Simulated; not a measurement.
# CdIn: a listed cell, distorted in several ways

How do energy, forces, pressure and gap of CdIn change under moves of single atoms, further strains and shifts, other functionals? Each case is one self-consistent run.

Method: DFT PBEsol, scalar-relativistic, plane waves, PAW.

## 1. The structure to begin with

It takes space group P-6m2 (No. 187, hexagonal). Conventional cell: a = 3.140 Å, b = 3.140 Å, c = 5.772 Å, α = 90.00°, β = 90.00°, γ = 120.00°. Around Cd (site symmetry -6m2) lie 6 Cd at 3.14 Å and 6 In at 3.41 Å. Around In (site symmetry -6m2) lie 6 In at 3.14 Å and 6 Cd at 3.41 Å.

Coordinates:

```cif
data_structure
_symmetry_space_group_name_H-M 'P-6m2'
_symmetry_Int_Tables_number 187
_cell_length_a 3.1401
_cell_length_b 3.1401
_cell_length_c 5.7718
_cell_angle_alpha 90.000
_cell_angle_beta 90.000
_cell_angle_gamma 120.000
_cell_volume 49.29
loop_
_atom_site_label
_atom_site_type_symbol
_atom_site_symmetry_multiplicity
_atom_site_Wyckoff_symbol
_atom_site_fract_x
_atom_site_fract_y
_atom_site_fract_z
_atom_site_occupancy
Cd1 Cd 1 b 0.00000 0.00000 0.50000 1
In1 In 1 e 0.66667 0.33333 0.00000 1
```

The structure comes from the Materials Project (structure only).

## 2. Functional and cell changed: LDA

The change: strain xx, yy, zz, yz, xz, xy = +4.3, +4.3, +4.3, +0.0, +0.0, +0.0 %.

File input.yaml:

```yaml
crystal:
  lattice:
    - [3.275390935, 0.0, 0.0]
    - [-1.6376954676, 2.8365717571, 0.0]
    - [0.0, 0.0, 6.0204991805]
  atoms:
    - { symbol: Cd, position: [0.0, 0.0, 0.5] }
    - { symbol: In, position: [0.66666667, 0.33333333, 0.0] }
basis:
  ecutwfc: 420
kpoints:
  mp_grid: { grid: [15, 15, 8] }
hamiltonian:
  xc: lda
scf:
  occupations: { method: gaussian, width: 0.1 }
output:
  forces: true
  stress: true
  eigenvalues: true
  populations: true
```

What it wrote:

```text
Warning: RAYON_NUM_THREADS=1 ignored (pool sized by the plan → 1); use --threads N
Engine: dft, aarch64-unknown-linux-gnu
Pseudopotentials: kind: paw
Pseudopotential: Cd, paw, valence charge 20, recommended cutoff 420 eV (normal), Cd.paw
Pseudopotential: In, paw, valence charge 13, recommended cutoff 420 eV (normal), In.paw
Functional definition: SPW92
  exchange = slater_x
  correlation = pw_c
Crystal: 2 atoms, lattice volume = 55.936 Å³
Basis set: ecut = 420 eV, 1101 PW (Γ)
Bands: 21, of which v1, the nominal top of the filled ones, is band 17 counted from 1 (16 counted from 0)
Symmetry: 12 space group operations
Space group: P-6m2 (ITA 187), of the structure as read, at distance tolerance 3.8e-5 Å
k-points: 135 of 1800 (time reversal used)
Non-local potential: Cd, projectors of the file, l = 0: 3, l = 1: 2, l = 2: 2, l = 3: 1
Non-local potential: In, projectors of the file, l = 0: 2, l = 1: 2, l = 2: 2, l = 3: 2
PAW form: soft (Blöchl's): semilocal exchange-correlation on the pseudo side does not see the compensation charge
PAW frozen core: Cd, regenerated for the run's functional, and the local potential with it (the file was generated under x = pbe(κ = 0.804, μ = 0.2195149727645171), c = pbe(β = 0.06672455060314922))
PAW frozen core: In, regenerated for the run's functional, and the local potential with it (the file was generated under x = pbe(κ = 0.804, μ = 0.2195149727645171), c = pbe(β = 0.06672455060314922))
PAW one-centre angular grid: Cd, 590 points (default); XC on 64 Gauss nodes
PAW one-centre angular grid: In, 590 points (default); XC on 64 Gauss nodes
Initial density: superposition of atomic densities (neutral atoms: chi_scale 0, normalization atom), corrected by the library's trained network
Initial wavefunctions: pseudopotential atomic-orbital guess
Functional: x = slater, c = lda
SCF iter   1: F=—  HF=-13574.668846 eV  |F-HF|=—  |Δ(HF+E_count)|=         —  Δρ=7.77e-3  dr2=2.23e-2  ethr=1.77e-3  ⟨swp⟩=5.8  Hψ=12003  notcnv=0
preconditioner: auto → Kerker (q_TF=auto, 2.499 Å⁻¹)  [metal: Δε(μ)=0.020 eV  Ē_g=14.016 eV  σ=0.100 eV  W_gap=0.11  n_scr=22 (ndim 8)  ℏωp=24.8 eV  f_vac=0.000  D(μ)=1.13/eV (n_scr^D=2)]
SCF iter   2: F=—  HF=-13574.661996 eV  |F-HF|=—  |Δ(HF+E_count)|=   6.85e-3  Δρ=2.67e-3  dr2=2.21e-3  ethr=6.77e-5  ⟨swp⟩=2.7  Hψ=6023  notcnv=0
SCF iter   3: F=—  HF=-13574.661383 eV  |F-HF|=—  |Δ(HF+E_count)|=   6.13e-4  Δρ=7.48e-4  dr2=1.44e-4  ethr=6.69e-6  ⟨swp⟩=2.1  Hψ=4097  notcnv=0
SCF iter   4: F=—  HF=-13574.661381 eV  |F-HF|=—  |Δ(HF+E_count)|=   2.31e-6  Δρ=1.48e-4  dr2=1.59e-5  ethr=4.36e-7  ⟨swp⟩=2.4  Hψ=3757  notcnv=0
SCF iter   5: F=—  HF=-13574.661371 eV  |F-HF|=—  |Δ(HF+E_count)|=   1.00e-5  Δρ=5.14e-5  dr2=3.37e-6  ethr=4.81e-8  ⟨swp⟩=1.0  Hψ=2792  notcnv=0
SCF iter   6: F=—  HF=-13574.661370 eV  |F-HF|=—  |Δ(HF+E_count)|=   5.33e-7  Δρ=1.60e-5  dr2=1.31e-7  ethr=1.02e-8  ⟨swp⟩=2.7  Hψ=4471  notcnv=0
SCF iter   7: F=-13574.661370 eV  HF=-13574.661370 eV  |F-HF|=1.85e-9  |Δ(HF+E_count)|=   1.91e-8  Δρ=3.03e-6  dr2=5.85e-9  ethr=3.03e-10  ⟨swp⟩=5.4  Hψ=9211  notcnv=0
SCF 1 converged in 7 iterations: F = -13574.661370 eV  dr2 = 5.85e-9
SCF converged after 7 iterations
Free energy (F): -13574.661370 eV
Harris-Foulkes:  -13574.661370 eV  (|F-HF|=1.85e-9)
Internal energy: -13574.655701 eV  (E = F + TS)
E sigma→0 (E₀):  -13574.658535 eV
Entropy (-TS):   -0.005670 eV (-2.835 meV/atom)
Fermi energy:    9.505691 eV
--- Per-component energies (eV) ---
  E_band       = -517.969452
  E_kinetic    = 745.122202
  E_local      = -4715.246962  (includes V_loc(G=0)·N_el)
  E_nonlocal   = 408.914051
  E_hartree    = 2101.990499
  E_xc         = -388.244579
  E_vxc        = -321.201646  (∫ρ·V_xc dr)
  E_paw        = -7959.354819  (= ΣΔE_a)
  E_vpaw       = -839.535461  (= ΣTr[D̂ρ^β])
  E_aug_tail   = 0.000037  (compensation charges beyond the density's cutoff)
  E_ewald      = -3768.887235
  E_core_change = 1.051105  (= ΣΔE_core)
  E_smearing   = -0.005670  (= −TS)
  E_closure    = -0.000000  (closes the sum)
  Σ components = -13574.661370   (vs F -13574.661370, Δ=0.00e0)
--- Forces (eV/Å), atoms counted from 1 ---
  atom   1  Cd     0.00000000     0.00000000     0.00000000
  atom   2  In     0.00000000     0.00000000     0.00000000
  max |Σ_I F_I| component: 6.48e-17 eV/Å
--- Stress (GPa, compression-positive) ---
       -6.440166       0.000000      -0.000000
        0.000000      -6.440166       0.000000
       -0.000000       0.000000      -5.719118
  P = ⅓ Tr σ = -6.1998 GPa (-61.998 kbar)
--- Band table (eV; the first three rows and the last of 135) ---
  k-point 0: bands = ["-92.8631", "-53.9989", "-53.9825", "-53.9825", "-5.0899", "-5.0088", "-5.0088", "-4.8062", "-4.8062", "0.6371", "0.9391", "0.9391", "1.0895", "1.2744", "1.2744", "5.5077", "6.8219", "17.9419", "19.4272", "19.4272", "21.4438"]
  k-point 1: bands = ["-92.8631", "-53.9989", "-53.9825", "-53.9825", "-5.0895", "-5.0088", "-5.0088", "-4.8061", "-4.8061", "0.6503", "0.9393", "0.9393", "1.1345", "1.2743", "1.2743", "4.9201", "7.5614", "17.0162", "19.4554", "19.4554", "21.5972"]
  k-point 2: bands = ["-92.8631", "-53.9989", "-53.9825", "-53.9825", "-5.0886", "-5.0089", "-5.0089", "-4.8061", "-4.8061", "0.6758", "0.9396", "0.9396", "1.2726", "1.2740", "1.2740", "4.1072", "8.8392", "15.3419", "19.5272", "19.5272", "21.6078"]
  k-point 134: bands = ["-92.8622", "-53.9973", "-53.9928", "-53.9928", "-4.9505", "-4.9447", "-4.8813", "-4.8789", "-4.8379", "0.9617", "0.9788", "1.0793", "1.0928", "1.1956", "7.4150", "8.9136", "9.4177", "9.7249", "10.0442", "10.9961", "16.3705"]
--- Löwdin populations: 2 sites ---
  site symbol       q [e]
     0     Cd     19.2962
     1     In     13.4716
  spilling = 0.007039 (of n_electrons = 33.000000)
```

Run time: 13 s. Hardware: 1 thread of an Arm CPU, shared host; peak memory 0.42 GiB.

Per atom:

| atom | Löwdin electrons |
| --- | --- |
| Cd1 | 19.30 |
| In2 | 13.47 |

The Löwdin counts miss 0.23 of the 33 electrons, which the atomic orbitals do not span, so they are no charges.

## 3. One atom moved

Against the listed cell: atom 2 (In) moved by 0.04 Å.

File input.yaml:

```yaml
crystal:
  lattice:
    - [3.1401147899, 0.0, 0.0]
    - [-1.570057395, 2.7194191789, 0.0]
    - [0.0, 0.0, 5.77184797]
  atoms:
    - { symbol: Cd, position: [0.0, 0.0, 0.5] }
    - { symbol: In, position: [0.6809973563, 0.33333333, 0.0] }
basis:
  ecutwfc: 420
kpoints:
  mp_grid: { grid: [15, 15, 6] }
hamiltonian:
  xc: pbesol
scf:
  occupations: { method: gaussian, width: 0.1 }
output:
  forces: true
  stress: true
  eigenvalues: true
  populations: true
```

What it wrote:

```text
Warning: RAYON_NUM_THREADS=1 ignored (pool sized by the plan → 1); use --threads N
Engine: dft, aarch64-unknown-linux-gnu
Pseudopotentials: kind: paw
Pseudopotential: Cd, paw, valence charge 20, recommended cutoff 420 eV (normal), Cd.paw
Pseudopotential: In, paw, valence charge 13, recommended cutoff 420 eV (normal), In.paw
Functional definition: PBEsol
  exchange = pbesol_x
  correlation = pbesol_c
Crystal: 2 atoms, lattice volume = 49.287 Å³
Basis set: ecut = 420 eV, 931 PW (Γ), exchange–correlation on 48×48×80 points (8 copies of the dense FFT grid, shifted against one another)
Bands: 21, of which v1, the nominal top of the filled ones, is band 17 counted from 1 (16 counted from 0)
Symmetry: 2 space group operations
Space group: Pm (ITA 6), of the structure as read, at distance tolerance 3.7e-5 Å
k-points: 452 of 1350 (time reversal used)
Non-local potential: Cd, projectors of the file, l = 0: 3, l = 1: 2, l = 2: 2, l = 3: 1
Non-local potential: In, projectors of the file, l = 0: 2, l = 1: 2, l = 2: 2, l = 3: 2
PAW form: soft (Blöchl's): semilocal exchange-correlation on the pseudo side does not see the compensation charge
PAW frozen core: Cd, regenerated for the run's functional, and the local potential with it (the file was generated under x = pbe(κ = 0.804, μ = 0.2195149727645171), c = pbe(β = 0.06672455060314922))
PAW frozen core: In, regenerated for the run's functional, and the local potential with it (the file was generated under x = pbe(κ = 0.804, μ = 0.2195149727645171), c = pbe(β = 0.06672455060314922))
PAW one-centre angular grid: Cd, 590 points (default); XC on 64 Gauss nodes
PAW one-centre angular grid: In, 590 points (default); XC on 64 Gauss nodes
Initial density: superposition of atomic densities (neutral atoms: chi_scale 0, normalization atom), corrected by the library's trained network
Initial wavefunctions: pseudopotential atomic-orbital guess
Functional: x = pbesol(κ = 0.804, μ = 0.12345679012345678), c = pbesol(β = 0.046)
SCF iter   1: F=—  HF=-13709.354482 eV  |F-HF|=—  |Δ(HF+E_count)|=         —  Δρ=4.70e-3  dr2=9.51e-3  ethr=1.77e-3  ⟨swp⟩=5.8  Hψ=39590  notcnv=0
preconditioner: auto → Kerker (q_TF=auto, 2.552 Å⁻¹)  [metal: Δε(μ)=0.038 eV  Ē_g=14.666 eV  σ=0.100 eV  W_gap=0.21  n_scr=10 (ndim 8)  ℏωp=26.4 eV  f_vac=0.000  D(μ)=0.39/eV (n_scr^D=2)]
SCF iter   2: F=—  HF=-13709.351616 eV  |F-HF|=—  |Δ(HF+E_count)|=   2.87e-3  Δρ=1.42e-3  dr2=1.07e-3  ethr=2.88e-5  ⟨swp⟩=2.2  Hψ=17315  notcnv=0
SCF iter   3: F=—  HF=-13709.351266 eV  |F-HF|=—  |Δ(HF+E_count)|=   3.50e-4  Δρ=4.62e-4  dr2=9.59e-5  ethr=3.24e-6  ⟨swp⟩=2.2  Hψ=13882  notcnv=0
SCF iter   4: F=—  HF=-13709.351267 eV  |F-HF|=—  |Δ(HF+E_count)|=   6.21e-7  Δρ=1.23e-4  dr2=5.80e-6  ethr=2.91e-7  ⟨swp⟩=2.1  Hψ=12662  notcnv=0
SCF iter   5: F=—  HF=-13709.351266 eV  |F-HF|=—  |Δ(HF+E_count)|=   5.60e-7  Δρ=3.66e-5  dr2=5.37e-7  ethr=1.76e-8  ⟨swp⟩=2.8  Hψ=17511  notcnv=0
SCF iter   6: F=-13709.351266 eV  HF=-13709.351266 eV  |F-HF|=7.05e-9  |Δ(HF+E_count)|=   8.79e-8  Δρ=7.88e-6  dr2=3.18e-8  ethr=3.03e-10  ⟨swp⟩=6.0  Hψ=35879  notcnv=0
SCF 1 converged in 6 iterations: F = -13709.351266 eV  dr2 = 3.18e-8
SCF converged after 6 iterations
Free energy (F): -13709.351266 eV
Harris-Foulkes:  -13709.351266 eV  (|F-HF|=7.05e-9)
Internal energy: -13709.349306 eV  (E = F + TS)
E sigma→0 (E₀):  -13709.350286 eV
Entropy (-TS):   -0.001960 eV (-0.980 meV/atom)
Fermi energy:    11.570436 eV
--- Per-component energies (eV) ---
  E_band       = -456.361698
  E_kinetic    = 746.454437
  E_local      = -4440.908137  (includes V_loc(G=0)·N_el)
  E_nonlocal   = 402.761464
  E_hartree    = 1997.014267
  E_xc         = -389.582777
  E_vxc        = -321.542086  (∫ρ·V_xc dr)
  E_paw        = -8094.439538  (= ΣΔE_a)
  E_vpaw       = -837.163577  (= ΣTr[D̂ρ^β])
  E_aug_tail   = 0.000036  (compensation charges beyond the density's cutoff)
  E_ewald      = -3931.226920
  E_core_change = 0.577862  (= ΣΔE_core)
  E_smearing   = -0.001960  (= −TS)
  E_closure    = 0.000000  (closes the sum)
  Σ components = -13709.351266   (vs F -13709.351266, Δ=0.00e0)
--- Forces (eV/Å), atoms counted from 1 ---
  atom   1  Cd     0.00178249    -0.00013218     0.00000000
  atom   2  In    -0.00178313     0.00013213     0.00000000
  max |Σ_I F_I| component: 6.41e-7 eV/Å
--- Stress (GPa, compression-positive) ---
       -0.926433       0.040803       0.000000
        0.040803      -0.928067       0.000000
        0.000000       0.000000      -2.424681
  P = ⅓ Tr σ = -1.4264 GPa (-14.264 kbar)
--- Band table (eV; the first three rows and the last of 452) ---
  k-point 0: bands = ["-91.0904", "-52.1805", "-52.1544", "-52.1539", "-3.2138", "-3.0945", "-3.0944", "-2.8083", "-2.8074", "2.2276", "2.4962", "2.7744", "2.7746", "3.2125", "3.2132", "7.5285", "8.3007", "20.7793", "22.7335", "22.8160", "23.9125"]
  k-point 1: bands = ["-91.0904", "-52.1805", "-52.1544", "-52.1539", "-3.2127", "-3.0946", "-3.0945", "-2.8083", "-2.8074", "2.3152", "2.5297", "2.7748", "2.7750", "3.2121", "3.2130", "6.3227", "9.7950", "19.1892", "22.8054", "22.8696", "23.9104"]
  k-point 2: bands = ["-91.0904", "-52.1805", "-52.1544", "-52.1539", "-3.2105", "-3.0948", "-3.0947", "-2.8082", "-2.8074", "2.4079", "2.7588", "2.7757", "2.7761", "3.2112", "3.2127", "5.1541", "11.8657", "16.6684", "22.9678", "22.9864", "23.9156"]
  k-point 451: bands = ["-91.0887", "-52.1790", "-52.1780", "-52.1613", "-3.3015", "-3.0939", "-2.8767", "-2.8237", "-2.6630", "2.3455", "2.6134", "3.0790", "3.1235", "3.4568", "7.4003", "9.0126", "10.4638", "12.2442", "17.4505", "17.4770", "18.1694"]
--- Löwdin populations: 2 sites ---
  site symbol       q [e]
     0     Cd     19.1973
     1     In     13.5325
  spilling = 0.008189 (of n_electrons = 33.000000)
```

It took 36 s on 1 thread of an Arm CPU, shared host; peak memory 0.67 GiB.

Per atom:

| atom | Löwdin electrons |
| --- | --- |
| Cd1 | 19.20 |
| In2 | 13.53 |

The Löwdin counts miss 0.27 of the 33 electrons, which the atomic orbitals do not span, so they are no charges.

## 4. A distortion that keeps the symmetry

The change: strain xx, yy, zz, yz, xz, xy = -3.5, -3.5, -2.0, +0.0, +0.0, +0.0 %.

File input.yaml:

```yaml
crystal:
  lattice:
    - [3.0292059355, 0.0, 0.0]
    - [-1.5146029678, 2.6233692935, 0.0]
    - [0.0, 0.0, 5.6545640192]
  atoms:
    - { symbol: Cd, position: [0.0, 0.0, 0.5] }
    - { symbol: In, position: [0.66666667, 0.33333333, 0.0] }
basis:
  ecutwfc: 420
kpoints:
  mp_grid: { grid: [15, 15, 8] }
hamiltonian:
  xc: pbesol
scf:
  occupations: { method: gaussian, width: 0.1 }
output:
  forces: true
  stress: true
  eigenvalues: true
```

What it wrote:

```text
Warning: RAYON_NUM_THREADS=1 ignored (pool sized by the plan → 1); use --threads N
Engine: dft, aarch64-unknown-linux-gnu
Pseudopotentials: kind: paw
Pseudopotential: Cd, paw, valence charge 20, recommended cutoff 420 eV (normal), Cd.paw
Pseudopotential: In, paw, valence charge 13, recommended cutoff 420 eV (normal), In.paw
Functional definition: PBEsol
  exchange = pbesol_x
  correlation = pbesol_c
Crystal: 2 atoms, lattice volume = 44.935 Å³
Basis set: ecut = 420 eV, 871 PW (Γ), exchange–correlation on 48×48×80 points (8 copies of the dense FFT grid, shifted against one another)
Bands: 21, of which v1, the nominal top of the filled ones, is band 17 counted from 1 (16 counted from 0)
Symmetry: 12 space group operations
Space group: P-6m2 (ITA 187), of the structure as read, at distance tolerance 3.6e-5 Å
k-points: 135 of 1800 (time reversal used)
Non-local potential: Cd, projectors of the file, l = 0: 3, l = 1: 2, l = 2: 2, l = 3: 1
Non-local potential: In, projectors of the file, l = 0: 2, l = 1: 2, l = 2: 2, l = 3: 2
PAW form: soft (Blöchl's): semilocal exchange-correlation on the pseudo side does not see the compensation charge
PAW frozen core: Cd, regenerated for the run's functional, and the local potential with it (the file was generated under x = pbe(κ = 0.804, μ = 0.2195149727645171), c = pbe(β = 0.06672455060314922))
PAW frozen core: In, regenerated for the run's functional, and the local potential with it (the file was generated under x = pbe(κ = 0.804, μ = 0.2195149727645171), c = pbe(β = 0.06672455060314922))
PAW one-centre angular grid: Cd, 590 points (default); XC on 64 Gauss nodes
PAW one-centre angular grid: In, 590 points (default); XC on 64 Gauss nodes
Initial density: superposition of atomic densities (neutral atoms: chi_scale 0, normalization atom), corrected by the library's trained network
Initial wavefunctions: pseudopotential atomic-orbital guess
Functional: x = pbesol(κ = 0.804, μ = 0.12345679012345678), c = pbesol(β = 0.046)
SCF iter   1: F=—  HF=-13709.329329 eV  |F-HF|=—  |Δ(HF+E_count)|=         —  Δρ=5.24e-3  dr2=1.33e-2  ethr=1.77e-3  ⟨swp⟩=5.8  Hψ=11875  notcnv=0
preconditioner: auto → Kerker (q_TF=auto, 2.591 Å⁻¹)  [metal: Δε(μ)=0.037 eV  Ē_g=15.175 eV  σ=0.100 eV  W_gap=0.20  n_scr=10 (ndim 8)  ℏωp=27.7 eV  f_vac=0.000  D(μ)=0.45/eV (n_scr^D=2)]
SCF iter   2: F=—  HF=-13709.325982 eV  |F-HF|=—  |Δ(HF+E_count)|=   3.35e-3  Δρ=1.69e-3  dr2=2.57e-3  ethr=4.03e-5  ⟨swp⟩=2.7  Hψ=5699  notcnv=0
SCF iter   3: F=—  HF=-13709.325323 eV  |F-HF|=—  |Δ(HF+E_count)|=   6.60e-4  Δρ=5.94e-4  dr2=5.50e-4  ethr=7.77e-6  ⟨swp⟩=2.2  Hψ=4431  notcnv=0  defer=1
SCF iter   4: F=—  HF=-13709.325183 eV  |F-HF|=—  |Δ(HF+E_count)|=   1.39e-4  Δρ=1.61e-4  dr2=2.80e-5  ethr=1.67e-6  ⟨swp⟩=1.8  Hψ=2937  notcnv=0  defer=1
SCF iter   5: F=—  HF=-13709.325156 eV  |F-HF|=—  |Δ(HF+E_count)|=   2.75e-5  Δρ=4.88e-5  dr2=2.52e-6  ethr=8.48e-8  ⟨swp⟩=1.9  Hψ=3150  notcnv=0  defer=1
SCF iter   6: F=—  HF=-13709.325155 eV  |F-HF|=—  |Δ(HF+E_count)|=   5.16e-7  Δρ=1.62e-5  dr2=1.12e-7  ethr=7.62e-9  ⟨swp⟩=1.7  Hψ=2967  notcnv=0  defer=1
SCF iter   7: F=-13709.325155 eV  HF=-13709.325155 eV  |F-HF|=1.79e-9  |Δ(HF+E_count)|=   2.07e-8  Δρ=3.21e-6  dr2=4.29e-9  ethr=3.03e-10  ⟨swp⟩=5.8  Hψ=10330  notcnv=0
SCF 1 converged in 7 iterations: F = -13709.325155 eV  dr2 = 4.29e-9
SCF converged after 7 iterations
Free energy (F): -13709.325155 eV
Harris-Foulkes:  -13709.325155 eV  (|F-HF|=1.79e-9)
Internal energy: -13709.322723 eV  (E = F + TS)
E sigma→0 (E₀):  -13709.323939 eV
Entropy (-TS):   -0.002432 eV (-1.216 meV/atom)
Fermi energy:    13.167565 eV
--- Per-component energies (eV) ---
  E_band       = -411.970432
  E_kinetic    = 748.507665
  E_local      = -4251.082511  (includes V_loc(G=0)·N_el)
  E_nonlocal   = 402.706984
  E_hartree    = 1924.027337
  E_xc         = -390.786863
  E_vxc        = -323.181130  (∫ρ·V_xc dr)
  E_paw        = -8094.379790  (= ΣΔE_a)
  E_vpaw       = -836.972287  (= ΣTr[D̂ρ^β])
  E_aug_tail   = 0.000037  (compensation charges beyond the density's cutoff)
  E_ewald      = -4048.893444
  E_core_change = 0.577862  (= ΣΔE_core)
  E_smearing   = -0.002432  (= −TS)
  E_closure    = -0.000000  (closes the sum)
  Σ components = -13709.325155   (vs F -13709.325155, Δ=0.00e0)
--- Forces (eV/Å), atoms counted from 1 ---
  atom   1  Cd     0.00000000     0.00000000     0.00000000
  atom   2  In     0.00000000     0.00000000     0.00000000
  max |Σ_I F_I| component: 2.78e-17 eV/Å
--- Stress (GPa, compression-positive) ---
        4.069422       0.000000       0.000000
        0.000000       4.069422       0.000000
        0.000000       0.000000       1.651058
  P = ⅓ Tr σ = 3.2633 GPa (32.633 kbar)
--- Band table (eV; the first three rows and the last of 135) ---
  k-point 0: bands = ["-89.7604", "-50.8445", "-50.8180", "-50.8180", "-1.8741", "-1.7057", "-1.7057", "-1.3240", "-1.3240", "3.1620", "3.5761", "4.0445", "4.0445", "4.6081", "4.6081", "8.8296", "9.3358", "22.4126", "25.4479", "25.4479", "25.7751"]
  k-point 1: bands = ["-89.7604", "-50.8445", "-50.8180", "-50.8180", "-1.8733", "-1.7057", "-1.7057", "-1.3240", "-1.3240", "3.2363", "3.5762", "4.0448", "4.0448", "4.6079", "4.6079", "7.8005", "10.5314", "21.4058", "25.4873", "25.4873", "25.7707"]
  k-point 2: bands = ["-89.7604", "-50.8445", "-50.8180", "-50.8180", "-1.8713", "-1.7059", "-1.7059", "-1.3239", "-1.3239", "3.4449", "3.5804", "4.0455", "4.0455", "4.6074", "4.6074", "6.7443", "12.0961", "19.5447", "25.5894", "25.5894", "25.7645"]
  k-point 134: bands = ["-89.7568", "-50.8480", "-50.8480", "-50.8395", "-1.6105", "-1.5958", "-1.5140", "-1.5078", "-1.3909", "4.0665", "4.0825", "4.2068", "4.2341", "4.4658", "11.8285", "12.1859", "12.8096", "13.5474", "14.0182", "14.5546", "21.2180"]
```

It took 8.6 s on 1 thread of an Arm CPU, shared host; peak memory 0.41 GiB.

(Part 1 of 2 ends here.)
